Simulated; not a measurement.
**Ta: a line through an energy map**

One line of a two-coordinate grid on Ta (Fm-3m, No. 225; 4 atoms in the cell): slide along a1 is varied, at slide along a2 = 0.417.

Computed with an electronic-structure code (DFT PBE, scalar-relativistic, plane waves, PAW, unless a step's input says otherwise).

## 1. The starting structure

It takes space group Fm-3m (No. 225, cubic). The conventional cell has a = 4.223 Å, b = 4.223 Å, c = 4.223 Å, α = 90.00°, β = 90.00°, γ = 90.00°. Around Ta (site symmetry m-3m) lie 12 Ta at 2.99 Å.

Structure file:

```xyz
1
Lattice="0.0000 2.1115 2.1115 2.1115 0.0000 2.1115 2.1115 2.1115 0.0000" Properties=species:S:1:pos:R:3 pbc="T T T"
Ta    0.0000    0.0000    0.0000
```

It is the result of an earlier relaxation at this level (volume 18.83 Å³/atom; gap on the mesh: none (metal)).

## 2. The scan

Gamma surface: rigid slide across a plane, one fault a cell; the plane is (0 0 1) of the conventional cell.

The axes are (1) slide along a1: 12 values from 0.000 to 0.917, periodic; (2) slide along a2: 12 values from 0.000 to 0.917, periodic.

Nothing else is relaxed (rigid halves, spacing across the cut fixed). Energies count from the perfect crystal. Points are written as (first, second).

The two vectors of the plane (Å): (-2.112, -2.112, 0.000); (2.112, -2.112, 0.000).

## 3. Point (0/12, 5/12) of the map's two axes

Input file input.yaml:

```yaml
crystal:
  lattice:
    - [-2.1115095939, -2.1115095939, 0.0]
    - [2.1115095939, -2.1115095939, 0.0]
    - [0.8797956641, -0.8797956641, 8.4460383756]
  atoms:
    - { symbol: Ta, position: [0.0, -0.3645833333, 0.875] }
    - { symbol: Ta, position: [0.5, 0.4479166667, 0.125] }
    - { symbol: Ta, position: [0.0, -0.15625, 0.375] }
    - { symbol: Ta, position: [0.5, 0.2395833333, 0.625] }
basis:
  ecutwfc: 420
kpoints:
  mp_grid: { grid: [15, 15, 5] }
hamiltonian:
  xc: pbe
scf:
  occupations: { method: gaussian, width: 0.15 }
output:
  forces: true
  stress: true
  eigenvalues: true
```

Command:

```console
> dft run input.yaml --threads 2 --pin off --max-ram 4096MiB --backend cpu --events-out ev --progress --plain --runs-dir out
```

Standard output, shortened:

```text
Warning: RAYON_NUM_THREADS=2 ignored (pool sized by the plan → 2); use --threads N
[...]
Pseudopotentials: kind: paw
Pseudopotential: Ta, paw, valence charge 13, recommended cutoff 420 eV (normal), Ta.paw
Functional definition: PBE
[...]
Crystal: 4 atoms, lattice volume = 75.313 Å³
Basis set: ecut = 420 eV, 1425 PW (Γ), exchange–correlation on 40×40×120 points (8 copies of the dense FFT grid, shifted against one another)
Bands: 32, of which v1, the nominal top of the filled ones, is band 26 counted from 1 (25 counted from 0)
Symmetry: 4 space group operations
Space group: P21/m (ITA 11), of the structure as read, at distance tolerance 4.2e-5 Å
k-points: 304 of 1125
[...]
SCF iter   1: F=—  HF=-39727.045001 eV  |F-HF|=—  |Δ(HF+E_count)|=         —  Δρ=5.44e-3  dr2=2.86e-2  ethr=1.77e-3  ⟨swp⟩=4.2  Hψ=38513  notcnv=0
[...]
SCF iter   7: F=-39727.040984 eV  HF=-39727.040984 eV  |F-HF|=1.50e-8  |Δ(HF+E_count)|=   4.05e-8  Δρ=2.44e-6  dr2=1.75e-8  ethr=1.92e-10  ⟨swp⟩=5.4  Hψ=32208  notcnv=0
[...]
SCF converged after 7 iterations
Free energy (F): -39727.040984 eV
[...]
E sigma→0 (E₀):  -39727.013491 eV
Entropy (-TS):   -0.054986 eV (-13.747 meV/atom)
Fermi energy:    18.133251 eV
[...]
--- Forces (eV/Å), atoms counted from 1 ---
  atom   1  Ta     0.61320631    -0.61320631    -2.13437806
  atom   2  Ta    -0.61320631     0.61320631     2.13437806
  atom   3  Ta     0.04539062    -0.04539062     0.30288121
  atom   4  Ta    -0.04539062     0.04539062    -0.30288121
[...]
--- Stress (GPa, compression-positive) ---
        0.457542       4.825477      -2.367004
        4.825477       0.457542       2.367004
       -2.367004       2.367004      12.303022
  P = ⅓ Tr σ = 4.4060 GPa (44.060 kbar)
--- Band table (eV; the first three rows and the last of 304) ---
[...]
```

It took 14 s on 2 threads of Arm Neoverse V1, shared host; peak memory 0.71 GiB.

Energy on the map's scale: 1.85 J/m².

## 4. Changing settings: symmetry.detect false, xc rpbe, occupations.method cold, occupations.width 0.3, ecutwfc left out

Edit input.yaml of step 3 so:

```diff
@@ -10,4 +10,3 @@
     - { symbol: Ta, position: [0.5, 0.2395833333, 0.625] }
-basis:
-  ecutwfc: 420
+  symmetry: { detect: false }
 kpoints:
@@ -15,8 +14,8 @@
 hamiltonian:
-  xc: pbe
+  xc: rpbe
 scf:
-  occupations: { method: gaussian, width: 0.15 }
+  occupations: { method: cold, width: 0.3 }
 output:
   forces: true
+  eigenvalues: true
   stress: true
-  eigenvalues: true
```

Command:

```console
> dft run input.yaml --threads 2 --pin off --max-ram 4096MiB --backend cpu --events-out ev --progress --plain --runs-dir out
```

Standard output, shortened:

```text
Warning: RAYON_NUM_THREADS=2 ignored (pool sized by the plan → 2); use --threads N
[...]
Pseudopotentials: kind: paw
Pseudopotential: Ta, paw, valence charge 13, recommended cutoff 420 eV (normal), Ta.paw
Functional definition: RPBE
[...]
Crystal: 4 atoms, lattice volume = 75.313 Å³
Basis set: ecut = 420 eV, 1425 PW (Γ), exchange–correlation on 40×40×120 points (8 copies of the dense FFT grid, shifted against one another)
Bands: 32, of which v1, the nominal top of the filled ones, is band 26 counted from 1 (25 counted from 0)
Symmetry: 1 space group operations
k-points: 563 of 1125 (time reversal used)
[...]
SCF iter   1: F=—  HF=-39777.234534 eV  |F-HF|=—  |Δ(HF+E_count)|=         —  Δρ=5.92e-3  dr2=3.20e-2  ethr=1.77e-3  ⟨swp⟩=4.1  Hψ=69240  notcnv=0
[...]
SCF iter   7: F=-39777.231804 eV  HF=-39777.231804 eV  |F-HF|=9.07e-9  |Δ(HF+E_count)|=   3.04e-8  S|Δr|=    0.00e0  Δρ=1.84e-6  dr2=1.06e-8  ethr=1.92e-10  ⟨swp⟩=4.6  Hψ=59427  notcnv=0
[...]
SCF converged after 7 iterations
Stability not checked: this state was not tested for a lower state beside it, because cold or Methfessel-Paxton smearing, or corrected tetrahedra, fill the levels in a way that the test cannot read (fill_not_monotonic; see scf.lower_state_search)
Free energy (F): -39777.231804 eV
[...]
E sigma→0 (E₀):  -39777.233142 eV
Entropy (-TS):   0.004016 eV (1.004 meV/atom)
Fermi energy:    18.223468 eV
[...]
--- Forces (eV/Å), atoms counted from 1 ---
  atom   1  Ta     0.63055468    -0.63055476    -2.18806895
  atom   2  Ta    -0.63055402     0.63055416     2.18807118
  atom   3  Ta     0.05319399    -0.05319397     0.33001215
  atom   4  Ta    -0.05319420     0.05319404    -0.33001589
[...]
--- Stress (GPa, compression-positive) ---
        3.477279       4.586211      -2.428928
        4.586211       3.477280       2.428928
       -2.428928       2.428928      16.090625
  P = ⅓ Tr σ = 7.6817 GPa (76.817 kbar)
--- Band table (eV; the first three rows and the last of 563) ---
[...]
```

Wall time 42 s (2 threads of Arm Neoverse V1, shared host); peak memory 1.1 GiB.

```tsv
run	ending	energy change	pressure (GPa)	gap (eV)	force (eV/Å)	cycles	time
step 3	converged	-	4.4	0.00	2.30	7	14 s
variant	converged	not comparable	7.7	0.00	2.36	7	42 s
```

Total energies don't compare across a change of functional; the pressure goes from 4.4 to 7.7 GPa and the largest force goes from 2.30 to 2.36 eV/Å. The smearing changed too. Cost: 42 s against 14 s.

## 5. The run at (1/12, 5/12) of the map's two axes

Input file input.yaml:

```yaml
crystal:
  lattice:
    - [-2.1115095939, -2.1115095939, 0.0]
    - [2.1115095939, -2.1115095939, 0.0]
    - [0.7038365313, -1.055754797, 8.4460383756]
  atoms:
    - { symbol: Ta, position: [-0.0729166667, -0.3645833333, 0.875] }
    - { symbol: Ta, position: [0.4895833333, 0.4479166667, 0.125] }
    - { symbol: Ta, position: [-0.03125, -0.15625, 0.375] }
    - { symbol: Ta, position: [0.4479166667, 0.2395833333, 0.625] }
basis:
  ecutwfc: 420
kpoints:
  mp_grid: { grid: [15, 15, 5] }
hamiltonian:
  xc: pbe
scf:
  occupations: { method: gaussian, width: 0.15 }
output:
  forces: true
  stress: true
  eigenvalues: true
```

Command:

```console
> dft run input.yaml --threads 2 --pin off --max-ram 4096MiB --backend cpu --events-out ev --progress --plain --runs-dir out
```

Standard output, shortened:

```text
[...]
SCF converged after 7 iterations
Free energy (F): -39726.975282 eV
[...]
E sigma→0 (E₀):  -39726.949854 eV
Entropy (-TS):   -0.050855 eV (-12.714 meV/atom)
Fermi energy:    18.115587 eV
[...]
--- Forces (eV/Å), atoms counted from 1 ---
  atom   1  Ta     0.08683149    -1.15856786    -2.21756439
  atom   2  Ta    -0.08683149     1.15856786     2.21756439
  atom   3  Ta    -0.09891662    -0.20836057     0.19704048
  atom   4  Ta     0.09891662     0.20836057    -0.19704048
[...]
--- Stress (GPa, compression-positive) ---
        0.009590       4.404254      -2.193100
        4.404254      -0.051748       2.365038
       -2.193100       2.365037      13.078696
  P = ⅓ Tr σ = 4.3455 GPa (43.455 kbar)
--- Band table (eV; the first three rows and the last of 563) ---
[...]
```

It took 26 s on 2 threads of Arm Neoverse V1, shared host; peak memory 1 GiB.

On the map this point reads 1.96 J/m².

## 6. Variant: ecutwfc 350 eV, xc rpbe, hubbard.sites [{species: Ta, l: d, u_eff: 6.0}], hubbard.double_counting amf

Edit input.yaml of step 5 so:

```diff
@@ -11,3 +11,3 @@
 basis:
-  ecutwfc: 420
+  ecutwfc: "350 eV"
 kpoints:
@@ -15,3 +15,4 @@
 hamiltonian:
-  xc: pbe
+  xc: rpbe
+  hubbard: { sites: [{ species: Ta, l: d, u_eff: 6.0 }], double_counting: amf }
 scf:
@@ -20,3 +21,3 @@
   forces: true
+  eigenvalues: true
   stress: true
-  eigenvalues: true
```

Command:

```console
> dft run input.yaml --threads 2 --pin off --max-ram 4096MiB --backend cpu --events-out ev --progress --plain --runs-dir out
```

Standard output, shortened:

```text
Warning: basis.ecutwfc = 350 eV is below the records' recommended 420 eV, and the density's cutoff is lower with it unless basis.ecutrho_ratio is high enough to keep the records' density cutoff: compare with a run at a higher cutoff
Warning: RAYON_NUM_THREADS=2 ignored (pool sized by the plan → 2); use --threads N
Ta: projections on atomic orbitals take those of the free atom [Kr 4d10 4f14] 5s2 5p6 5d3 6s2, of charge +0.00 (hamiltonian.pseudopotentials.projection_atoms); the dataset's partial waves leave at most 6.0e-5 of an orbital's norm unspanned inside its sphere
[...]
Pseudopotentials: kind: paw
Pseudopotential: Ta, paw, valence charge 13, recommended cutoff 420 eV (normal), Ta.paw
Functional definition: RPBE
[...]
Crystal: 4 atoms, lattice volume = 75.313 Å³
Basis set: ecut = 350 eV, 1131 PW (Γ), exchange–correlation on 40×40×108 points (8 copies of the dense FFT grid, shifted against one another)
Bands: 32, of which v1, the nominal top of the filled ones, is band 26 counted from 1 (25 counted from 0)
[...]
k-points: 563 of 1125
[...]
SCF iter   1: F=—  HF=-39777.589479 eV  |F-HF|=—  |Δ(HF+E_count)|=         —  Δρ=4.84e-2  dr2=2.16e0  ethr=3.10e-3  ⟨swp⟩=4.1  Hψ=70326  notcnv=0
[...]
SCF iter  16: F=-39777.767543 eV  HF=-39777.767543 eV  |F-HF|=3.04e-8  |Δ(HF+E_count)|=   2.73e-6  Δρ=1.10e-5  dr2=7.38e-8  ethr=1.92e-10  ⟨swp⟩=5.4  Hψ=82218  notcnv=0
[...]
SCF converged after 16 iterations
Free energy (F): -39777.767543 eV
[...]
E sigma→0 (E₀):  -39777.742637 eV
Entropy (-TS):   -0.049813 eV (-12.453 meV/atom)
Fermi energy:    18.155350 eV
[...]
DFT+U double counting: amf (around mean field; hamiltonian.hubbard.double_counting)
--- Forces (eV/Å), atoms counted from 1 ---
  atom   1  Ta    -0.00520634    -1.22161096    -2.08996246
  atom   2  Ta     0.00520634     1.22161096     2.08996246
  atom   3  Ta    -0.19030347    -0.30781075    -0.01330897
  atom   4  Ta     0.19030347     0.30781075     0.01330897
[...]
--- Stress (GPa, compression-positive) ---
        5.404111       6.527105      -1.013235
        6.527104       6.246215       3.456171
       -1.013238       3.456169      20.756140
  P = ⅓ Tr σ = 10.8022 GPa (108.022 kbar)
--- Band table (eV; the first three rows and the last of 563) ---
[...]
Occupation matrices written to <dir>
```

Run time: 62 s. Hardware: 2 threads of Arm Neoverse V1, shared host; peak memory 1.7 GiB.

```tsv
run	ending	energy change	pressure (GPa)	gap (eV)	force (eV/Å)	cycles	time
step 5	converged	-	4.3	0.00	2.50	7	26 s
variant	converged	not comparable	10.8	0.00	2.42	16	62 s
```

A change of functional puts the total energy on another scale; the pressure goes from 4.3 to 10.8 GPa and the largest force goes from 2.50 to 2.42 eV/Å. The cutoff and Hubbard U changed too. The cutoff is under what these potentials recommend, as the log warns, so basis error is mixed in. Cost: 16 SCF cycles against 7, 62 s against 26 s.

## 7. The run at (2/12, 5/12) of the map's two axes

Input file input.yaml:

```yaml
crystal:
  lattice:
    - [-2.1115095939, -2.1115095939, 0.0]
    - [2.1115095939, -2.1115095939, 0.0]
    - [0.5278773985, -1.2317139298, 8.4460383756]
  atoms:
    - { symbol: Ta, position: [-0.1458333333, -0.3645833333, 0.875] }
    - { symbol: Ta, position: [0.4791666667, 0.4479166667, 0.125] }
    - { symbol: Ta, position: [-0.0625, -0.15625, 0.375] }
    - { symbol: Ta, position: [0.3958333333, 0.2395833333, 0.625] }
basis:
  ecutwfc: 420
kpoints:
  mp_grid: { grid: [15, 15, 5] }
hamiltonian:
  xc: pbe
scf:
  occupations: { method: gaussian, width: 0.15 }
output:
  forces: true
  stress: true
  eigenvalues: true
```

Command:

```console
> dft run input.yaml --threads 2 --pin off --max-ram 4096MiB --backend cpu --events-out ev --progress --plain --runs-dir out
```

Standard output, shortened:

```text
[...]
SCF converged after 7 iterations
Free energy (F): -39726.771687 eV
[...]
E sigma→0 (E₀):  -39726.748373 eV
Entropy (-TS):   -0.046628 eV (-11.657 meV/atom)
Fermi energy:    18.077453 eV
[...]
--- Forces (eV/Å), atoms counted from 1 ---
  atom   1  Ta    -0.38532074    -1.74089103    -2.63341086
  atom   2  Ta     0.38532074     1.74089103     2.63341086
  atom   3  Ta    -0.17710823    -0.30717505     0.10794079
  atom   4  Ta     0.17710823     0.30717505    -0.10794079
[...]
--- Stress (GPa, compression-positive) ---
       -1.573641       2.408205      -1.192201
        2.408205      -0.827063       3.771240
       -1.192201       3.771240      16.673372
  P = ⅓ Tr σ = 4.7576 GPa (47.576 kbar)
--- Band table (eV; the first three rows and the last of 563) ---
[...]
```

It took 27 s on 2 threads of Arm Neoverse V1, shared host; peak memory 1 GiB.

Energy on the map's scale: 2.33 J/m².

## 8. The run at (3/12, 5/12) of the map's two axes

Input file input.yaml:

```yaml
crystal:
  lattice:
    - [-2.1115095939, -2.1115095939, 0.0]
    - [2.1115095939, -2.1115095939, 0.0]
    - [0.3519182657, -1.4076730626, 8.4460383756]
  atoms:
    - { symbol: Ta, position: [-0.21875, -0.3645833333, 0.875] }
    - { symbol: Ta, position: [0.46875, 0.4479166667, 0.125] }
    - { symbol: Ta, position: [-0.09375, -0.15625, 0.375] }
    - { symbol: Ta, position: [0.34375, 0.2395833333, 0.625] }
basis:
  ecutwfc: 420
kpoints:
  mp_grid: { grid: [15, 15, 5] }
hamiltonian:
  xc: pbe
scf:
  occupations: { method: gaussian, width: 0.15 }
output:
  forces: true
  stress: true
  eigenvalues: true
```

Command:

```console
> dft run input.yaml --threads 2 --pin off --max-ram 4096MiB --backend cpu --events-out ev --progress --plain --runs-dir out
```

Standard output, shortened:

```text
Warning: RAYON_NUM_THREADS=2 ignored (pool sized by the plan → 2); use --threads N
[...]
Pseudopotentials: kind: paw
Pseudopotential: Ta, paw, valence charge 13, recommended cutoff 420 eV (normal), Ta.paw
Functional definition: PBE
[...]
Crystal: 4 atoms, lattice volume = 75.313 Å³
Basis set: ecut = 420 eV, 1429 PW (Γ), exchange–correlation on 40×40×120 points (8 copies of the dense FFT grid, shifted against one another)
Bands: 32, of which v1, the nominal top of the filled ones, is band 26 counted from 1 (25 counted from 0)
Symmetry: 2 space group operations
Space group: P-1 (ITA 2), of the structure as read, at distance tolerance 4.2e-5 Å
k-points: 563 of 1125
[...]
SCF iter   1: F=—  HF=-39726.425413 eV  |F-HF|=—  |Δ(HF+E_count)|=         —  Δρ=8.74e-3  dr2=3.54e-1  ethr=1.77e-3  ⟨swp⟩=4.2  Hψ=72503  notcnv=0
[...]
SCF iter   6: F=-39726.404962 eV  HF=-39726.404962 eV  |F-HF|=2.03e-8  |Δ(HF+E_count)|=   9.52e-8  Δρ=5.97e-6  dr2=4.39e-8  ethr=1.92e-10  ⟨swp⟩=8.4  Hψ=77853  notcnv=0
[...]
SCF converged after 6 iterations
Free energy (F): -39726.404962 eV
[...]
E sigma→0 (E₀):  -39726.380969 eV
Entropy (-TS):   -0.047987 eV (-11.997 meV/atom)
Fermi energy:    18.026046 eV
[...]
--- Forces (eV/Å), atoms counted from 1 ---
  atom   1  Ta    -0.69540018    -2.28674631    -3.58620651
  atom   2  Ta     0.69540018     2.28674631     3.58620651
  atom   3  Ta    -0.17318978    -0.30873338     0.02102898
  atom   4  Ta     0.17318978     0.30873338    -0.02102898
[...]
--- Stress (GPa, compression-positive) ---
       -3.054755       0.433982       0.472403
        0.433982      -1.180932       6.661764
        0.472403       6.661764      22.205784
  P = ⅓ Tr σ = 5.9900 GPa (59.900 kbar)
--- Band table (eV; the first three rows and the last of 563) ---
[...]
```

It took 26 s on 2 threads of Arm Neoverse V1, shared host; peak memory 1.1 GiB.

Energy on the map's scale: 2.99 J/m².

## 9. Changing settings: mp_grid.grid [12, 12, 4], occupations.width 0.025

Edit input.yaml of step 8 so:

```diff
@@ -13,3 +13,3 @@
 kpoints:
-  mp_grid: { grid: [15, 15, 5] }
+  mp_grid: { grid: [12, 12, 4] }
 hamiltonian:
@@ -17,6 +17,6 @@
 scf:
-  occupations: { method: gaussian, width: 0.15 }
+  occupations: { method: gaussian, width: 0.025 }
 output:
   forces: true
+  eigenvalues: true
   stress: true
-  eigenvalues: true
```

Command:

```console
> dft run input.yaml --threads 2 --pin off --max-ram 4096MiB --backend cpu --events-out ev --progress --plain --runs-dir out
```

Standard output, shortened:

```text
Warning: RAYON_NUM_THREADS=2 ignored (pool sized by the plan → 2); use --threads N
[...]
Pseudopotentials: kind: paw
Pseudopotential: Ta, paw, valence charge 13, recommended cutoff 420 eV (normal), Ta.paw
Functional definition: PBE
[...]
Crystal: 4 atoms, lattice volume = 75.313 Å³
Basis set: ecut = 420 eV, 1429 PW (Γ), exchange–correlation on 40×40×120 points (8 copies of the dense FFT grid, shifted against one another)
Bands: 32, of which v1, the nominal top of the filled ones, is band 26 counted from 1 (25 counted from 0)
Symmetry: 2 space group operations
Space group: P-1 (ITA 2), of the structure as read, at distance tolerance 4.2e-5 Å
k-points: 292 of 576
[...]
SCF iter   1: F=—  HF=-39726.405833 eV  |F-HF|=—  |Δ(HF+E_count)|=         —  Δρ=8.88e-3  dr2=3.74e-1  ethr=1.77e-3  ⟨swp⟩=5.2  Hψ=38537  notcnv=0
[...]
SCF iter   7: F=-39726.384258 eV  HF=-39726.384258 eV  |F-HF|=7.82e-9  |Δ(HF+E_count)|=   7.12e-8  Δρ=3.36e-6  dr2=1.37e-8  ethr=1.92e-10  ⟨swp⟩=9.5  Hψ=36974  notcnv=0
[...]
SCF converged after 7 iterations
Free energy (F): -39726.384258 eV
[...]
E sigma→0 (E₀):  -39726.383472 eV
Entropy (-TS):   -0.001572 eV (-0.393 meV/atom)
Fermi energy:    18.020797 eV
[...]
--- Forces (eV/Å), atoms counted from 1 ---
  atom   1  Ta    -0.72141378    -2.26127460    -3.61376240
  atom   2  Ta     0.72141378     2.26127460     3.61376240
  atom   3  Ta    -0.18610369    -0.30897951     0.02358095
  atom   4  Ta     0.18610369     0.30897951    -0.02358095
[...]
--- Stress (GPa, compression-positive) ---
       -3.255999       0.505696       0.668054
        0.505696      -1.396323       6.586319
        0.668053       6.586318      22.287825
  P = ⅓ Tr σ = 5.8785 GPa (58.785 kbar)
--- Band table (eV; the first three rows and the last of 292) ---
[...]
```

It took 15 s on 2 threads of Arm Neoverse V1, shared host; peak memory 0.69 GiB.

```tsv
run	ending	energy change	pressure (GPa)	gap (eV)	force (eV/Å)	cycles	time
step 8	converged	0	6.0	0.00	4.31	6	26 s
variant	converged	-0.6 meV/atom (σ→0)	5.9	0.00	4.32	7	15 s
```

Changing the k-point mesh and smearing moves the energy by -0.6 meV/atom (σ→0 values). More than one kind of setting changed, and this run alone doesn't tell their shares apart. Cost: 7 SCF cycles against 6, 15 s against 26 s.

[end of part 1 of 2]
